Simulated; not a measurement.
# CH₆N₂Si: single points with varied inputs, part 2 of 2

Gaussian basis; the settings change from run to run.

### Step 7. wB97/cc-pVTZ

Contents of in.yaml:

```yaml
crystal:
  periodic: [false, false, false]
  atoms:
    - {symbol: N, position_ang: [-1.675363, 0.788321, -0.016028]}
    - {symbol: Si, position_ang: [-0.023523, 0.504583, 0.232998]}
    - {symbol: C, position_ang: [0.885619, -1.081280, 0.268468]}
    - {symbol: N, position_ang: [0.854675, -0.258378, -0.996308]}
    - {symbol: H, position_ang: [-2.258871, 0.174324, -0.557739]}
    - {symbol: H, position_ang: [-2.196768, 1.425740, 0.559980]}
    - {symbol: H, position_ang: [0.508677, 1.639873, 1.020283]}
    - {symbol: H, position_ang: [1.837464, -1.120785, 0.801175]}
    - {symbol: H, position_ang: [0.433686, -2.066255, 0.163600]}
    - {symbol: H, position_ang: [1.717703, -0.057242, -1.473531]}
basis:
  gaussian: {orbitals: cc-pVTZ}
hamiltonian: {xc: {name: wB97}}
```

Command:

```
> dft run in.yaml --threads 2 --pin off --events-out ev --progress --plain --max-ram 4352MiB
```

Standard output, shortened:

```text
Functional definition: wB97
  name "wB97"
  cite "Chai & Head-Gordon, J. Chem. Phys. 128, 084106 (2008) doi:10.1063/1.2834918"
  cite "Becke, J. Chem. Phys. 107, 8554 (1997) doi:10.1063/1.475007"
[...]
  # The coefficients of nought are those of the uniform gas.
[...]
      + integral(e_c_pw_opposite_spin*poly(b97_u_opposite, 1, cos1, cos2, cos3, cos4))
1149 factors; their error is unknown
372 factors; integrals over basis functions are off by at most 2.3e-5 eV
[...]
mean field -11993.16981357 eV, -440.7408613861 hartree, gradient 3.5e-5 eV, S^2 0.000000; 0 other end points of the search recorded, 0 dependent functions left out
reference -11993.16980313 eV, -440.7408610026 hartree; 20, 20 occupied and 188, 188 virtual orbitals, 1149 factors
Total energy: -11993.16980313 eV, -440.7408610026 hartree
```

It took 3.6 s on 2 threads of Intel Xeon 6975P-C, shared host; peak memory 0.37 GiB.

### Step 8. B2GP-PLYP/def2-mTZVPP

Set apart from the defaults: charge +1, multiplicity 2, finite nuclei.

Edit in.yaml of step 7 so:

```diff
@@ -14,3 +14,5 @@
 basis:
-  gaussian: {orbitals: cc-pVTZ}
-hamiltonian: {xc: {name: wB97}}
+  gaussian: {orbitals: def2-mTZVPP, nuclear_model: gaussian}
+total_charge: 1
+magnetization: {spin_polarized: true, initial_magnetization: 1}
+hamiltonian: {xc: {name: B2GP-PLYP}}
```

The command is unchanged.

Standard output, shortened:

```text
Functional definition: B2GP-PLYP
  name "B2GP-PLYP"
  cite "Karton, Tarnopolsky, Lamère, Schatz & Martin, J. Phys. Chem. A 112, 12868 (2008) doi:10.1021/jp801805p"
  cite "Becke, Phys. Rev. A 38, 3098 (1988) doi:10.1103/PhysRevA.38.3098"
  cite "Lee, Yang & Parr, Phys. Rev. B 37, 785 (1988) doi:10.1103/PhysRevB.37.785"
[...]
1147 factors; integrals over basis functions are off by at most 1.1e-3 eV
[...]
mean field -11969.02620641 eV, -439.8536001882 hartree, gradient 1.8e-6 eV, S^2 0.762101; 2 other end points of the search recorded, 0 dependent functions left out
8 core orbitals not correlated: weight in the atoms' cores, before any rotation towards them, 1.000 or more for the frozen orbitals, at most 0.000 for the correlated occupied ones
reference -11969.02631437 eV, -439.8536041558 hartree; 12, 11 occupied and 104, 105 virtual orbitals, 1147 factors
second order -18.43675749 eV of doubles, -0.00000000 eV of singles
Total energy: -11975.66354707 eV, -440.0975179586 hartree
```

Wall time 3.7 s (2 threads of Intel Xeon 6975P-C, shared host); peak memory 0.31 GiB.

⟨S²⟩ 0.762.

### Step 9. SPW92/cc-pVTZ

Set apart from the defaults: charge -1, multiplicity 2, relativity set to none, high accuracy, the search for lower states set to light.

Edit in.yaml of step 8 so:

```diff
@@ -14,5 +14,8 @@
 basis:
-  gaussian: {orbitals: def2-mTZVPP, nuclear_model: gaussian}
-total_charge: 1
+  gaussian: {orbitals: cc-pVTZ}
+total_charge: -1
 magnetization: {spin_polarized: true, initial_magnetization: 1}
-hamiltonian: {xc: {name: B2GP-PLYP}}
+hamiltonian: {xc: {name: SPW92}, pseudopotentials: {relativity: none}}
+accuracy: high
+scf: {lower_state_search: light}
+output: {forces: true}
```

Same command.

Standard output, shortened:

```text
Functional definition: SPW92
  name "SPW92"
  cite "Dirac, Proc. Camb. Phil. Soc. 26, 376 (1930) doi:10.1017/S0305004100016108"
  cite "Slater, Phys. Rev. 81, 385 (1951) doi:10.1103/PhysRev.81.385"
  cite "Perdew & Wang, Phys. Rev. B 45, 13244 (1992) doi:10.1103/PhysRevB.45.13244"
[...]
3723 factors; integrals over basis functions are off by at most 1.2e-8 eV
[...]
mean field -11925.69487403 eV, -438.2612030944 hartree, gradient 7.8e-8 eV, S^2 0.750440; 7 other end points of the search recorded, 0 dependent functions left out
[...]
reference -11925.69487735 eV, -438.2612032162 hartree; 21, 20 occupied and 187, 188 virtual orbitals, 3723 factors
Total energy: -11925.69487735 eV, -438.2612032162 hartree
Atom 0 at    -1.675363     0.788321    -0.016028 Å, force     1.231310     0.089882    -0.150723 eV/Å
Atom 1 at    -0.023523     0.504583     0.232998 Å, force    -1.140479    -0.089761    -0.355353 eV/Å
Atom 2 at     0.885619    -1.081280     0.268468 Å, force     0.072928     0.158438    -0.198250 eV/Å
Atom 3 at     0.854675    -0.258378    -0.996308 Å, force    -0.685345    -0.490053     0.295333 eV/Å
Atom 4 at    -2.258871     0.174324    -0.557739 Å, force    -0.661191    -0.793463    -0.585999 eV/Å
Atom 5 at    -2.196768     1.425740     0.559980 Å, force    -1.069994     1.155530     0.983363 eV/Å
Atom 6 at     0.508677     1.639873     1.020283 Å, force     0.331157     0.169172     0.321885 eV/Å
Atom 7 at     1.837464    -1.120785     0.801175 Å, force     0.743983    -0.076338     0.084504 eV/Å
Atom 8 at     0.433686    -2.066255     0.163600 Å, force    -0.221190    -0.294459     0.092718 eV/Å
Atom 9 at     1.717703    -0.057242    -1.473531 Å, force     1.398820     0.171051    -0.487478 eV/Å
Dipole moment:     0.391982    -0.088232     0.234328 e Å
```

It took 14 s on 2 threads of Intel Xeon 6975P-C, shared host; peak memory 1.2 GiB.

Largest force 1.857 eV/Å, ⟨S²⟩ 0.750.

### Step 10. B3LYP/6-31G*

Set apart from the defaults: charge +1, multiplicity 2, atoms shaken by 0.03 Å, a grid of angular degree 11, D3(BJ) dispersion, the search for lower states set to full.

Contents of in.yaml:

```yaml
crystal:
  periodic: [false, false, false]
  atoms:
    - {symbol: N, position_ang: [-1.663970, 0.794963, -0.015293]}
    - {symbol: Si, position_ang: [-0.032583, 0.521037, 0.243967]}
    - {symbol: C, position_ang: [0.958605, -1.063483, 0.265451]}
    - {symbol: N, position_ang: [0.840858, -0.211064, -0.994023]}
    - {symbol: H, position_ang: [-2.228831, 0.220878, -0.570514]}
    - {symbol: H, position_ang: [-2.238603, 1.448314, 0.571053]}
    - {symbol: H, position_ang: [0.514177, 1.672319, 1.026556]}
    - {symbol: H, position_ang: [1.800682, -1.108495, 0.844052]}
    - {symbol: H, position_ang: [0.379660, -2.095960, 0.123673]}
    - {symbol: H, position_ang: [1.730398, 0.007717, -1.446271]}
basis:
  gaussian: {orbitals: "6-31G*", final_grid: {core_spheres: 5, valence_spheres: 4, degree: 11}}
total_charge: 1
magnetization: {spin_polarized: true, initial_magnetization: 1}
hamiltonian: {xc: {name: B3LYP}, dispersion: d3bj}
scf: {lower_state_search: full}
output: {forces: true}
```

Same command.

Standard output, shortened:

```text
Functional definition: B3LYP
  name "B3LYP"
  cite "Stephens, Devlin, Chabalowski & Frisch, J. Phys. Chem. 98, 11623 (1994) doi:10.1021/j100096a001"
  cite "Becke, Phys. Rev. A 38, 3098 (1988) doi:10.1103/PhysRevA.38.3098"
  cite "Lee, Yang & Parr, Phys. Rev. B 37, 785 (1988) doi:10.1103/PhysRevB.37.785"
  cite "Vosko, Wilk & Nusair, Can. J. Phys. 58, 1200 (1980) doi:10.1139/p80-159"
[...]
775 factors; integrals over basis functions are off by at most 1.0e-3 eV
[...]
mean field -11983.39022020 eV, -440.3814679589 hartree, gradient 3.7e-5 eV, S^2 0.757654; 7 other end points of the search recorded, 0 dependent functions left out
[...]
reference -11983.39050528 eV, -440.3814784350 hartree; 20, 19 occupied and 56, 57 virtual orbitals, 775 factors
Total energy: -11983.71879568 eV, -440.3935428849 hartree
Atom 0 at    -1.663970     0.794963    -0.015293 Å, force    -0.195738     1.459078     1.688053 eV/Å
Atom 1 at    -0.032583     0.521037     0.243967 Å, force    -1.472410     3.198481     1.673674 eV/Å
Atom 2 at     0.958605    -1.063483     0.265451 Å, force    -3.349924    -2.320669    -3.423968 eV/Å
Atom 3 at     0.840858    -0.211064    -0.994023 Å, force     1.810509    -2.562497     0.115187 eV/Å
Atom 4 at    -2.228831     0.220878    -0.570514 Å, force    -1.181628    -1.101733    -1.212820 eV/Å
Atom 5 at    -2.238603     1.448314     0.571053 Å, force     0.874448    -0.815415    -0.614510 eV/Å
Atom 6 at     0.514177     1.672319     1.026556 Å, force    -0.079075    -0.494575    -0.212545 eV/Å
Atom 7 at     1.800682    -1.108495     0.844052 Å, force     2.792068    -0.274626     1.026762 eV/Å
Atom 8 at     0.379660    -2.095960     0.123673 Å, force     0.754348     2.372347     0.742216 eV/Å
Atom 9 at     1.730398     0.007717    -1.446271 Å, force     0.047401     0.539609     0.217951 eV/Å
Dipole moment:    -0.010805    -0.079678     0.102641 e Å
```

Wall time 2.3 s (2 threads of Intel Xeon 6975P-C, shared host).

Largest force 5.323 eV/Å, ⟨S²⟩ 0.758.

### Step 11. The runs in one table

```
                level  charge  multiplicity  geometry  functions  energy (eV)     time
    revPBE/def2-mTZVP       1             2    shaken         97   -11982.199    1.4 s
       wB97X-V/STO-3G       0             1   relaxed         30   -11845.237    1.6 s
      CCSD/cc-pVTZ-DK       0             1    shaken        208   -11990.985  2.5 min
    BHLYP/aug-pcseg-2       0             1   relaxed        326   -11992.286      7 s
  wB97X-V/def2-mTZVPP       0             1    shaken        124   -11989.773      2 s
         wB97/cc-pVTZ       0             1   relaxed        208   -11993.170    3.6 s
B2GP-PLYP/def2-mTZVPP       1             2   relaxed        124   -11975.664    3.7 s
        SPW92/cc-pVTZ      -1             2   relaxed        208   -11925.695     14 s
         B3LYP/6-31G*       1             2    shaken         76   -11983.719    2.3 s
```

### Step 12. What came out

What follows sums up all 2 parts.

| quantity | value |
| --- | --- |
| runs | 9 |
| quickest | revPBE/def2-mTZVP, 1.4 s |
| slowest | CCSD/cc-pVTZ-DK, 2.5 min |
| spread of total energies, same state and geometry | 147.9 eV |
| dipole, same state and geometry | 1.30 to 1.71 D |

Run time spans a factor of 110, from revPBE/def2-mTZVP to CCSD/cc-pVTZ-DK. The jobs differ in tasks and options as well as level. Total energies at one charge and spin differ by 148 eV between levels, so only differences within one level mean anything. At the PBE0-D4/def2-TZVP geometry and in the same state, runs without warnings or point charges leave forces up to 1.84 eV/Å (wB97X-V/STO-3G), against 13.6 eV/Å where the atoms were moved.
